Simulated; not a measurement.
MoPd:

```
CELL_PARAMETERS angstrom
2.79390 0.00000 0.00000
-1.39695 2.41958 0.00000
0.00000 0.00000 4.56637
ATOMIC_POSITIONS crystal
Pd 0.33333 0.66667 0.00000
Mo 0.66667 0.33333 0.50000
```

The cell comes from a database or a generator and needn't be the stable form of this composition.

| Item | Value |
| --- | --- |
| Program | unnamed code |
| Task | single point |
| Functional | PBEsol |
| Potentials or basis | all-electron LAPW, scalar-relativistic |
| Cutoff | 258 eV (chosen from the basis error) |
| Basis error allowed | 0.001 eV/atom |
| k mesh | 11 × 11 × 6 |
| Occupations | fermi-dirac, width 0.05 eV |
| Spin | no spin polarisation |

On this cell: pressure -10.5 GPa; largest force under 0.003 eV/Å; band gap on the k mesh none (metal or under the smearing width).

The same run follows on a disturbed copy (atoms moved at random, drawn with an rms of 0.05 Å):

```
Pd Mo
1.0
     2.79390    0.00000    0.00000
    -1.39695    2.41958    0.00000
     0.00000    0.00000    4.56637
Pd Mo
1 1
Direct
  0.32449 0.66443 0.99320
  0.66193 0.32931 0.50267
```

What does the disturbed cell give?

The energy (extrapolated to zero smearing) moves by +3.6 meV/atom; pressure -10.3 GPa; largest force 0.315 eV/Å; band gap on the k mesh none (metal or under the smearing width).

Forces on the atoms (eV/Å):
```
Pd   0.050 -0.016  0.311
Mo  -0.050  0.016 -0.311
```

Stress tensor (GPa, compression positive):
```
-10.40   0.19   0.05
  0.19 -10.28  -0.02
  0.05  -0.02 -10.12
```

Of two timed runs behind this (PBEsol single point; inputs of 2 atoms), the shorter took 44 s of wall time and the longer 4 min, on one thread of Arm Neoverse V2. Launch command: `dft run input.yaml --threads 1 --pin off --max-ram 3072MiB --backend cpu --events-out ev --progress --plain --runs-dir out`. The hosts were shared, and the program was a development build.
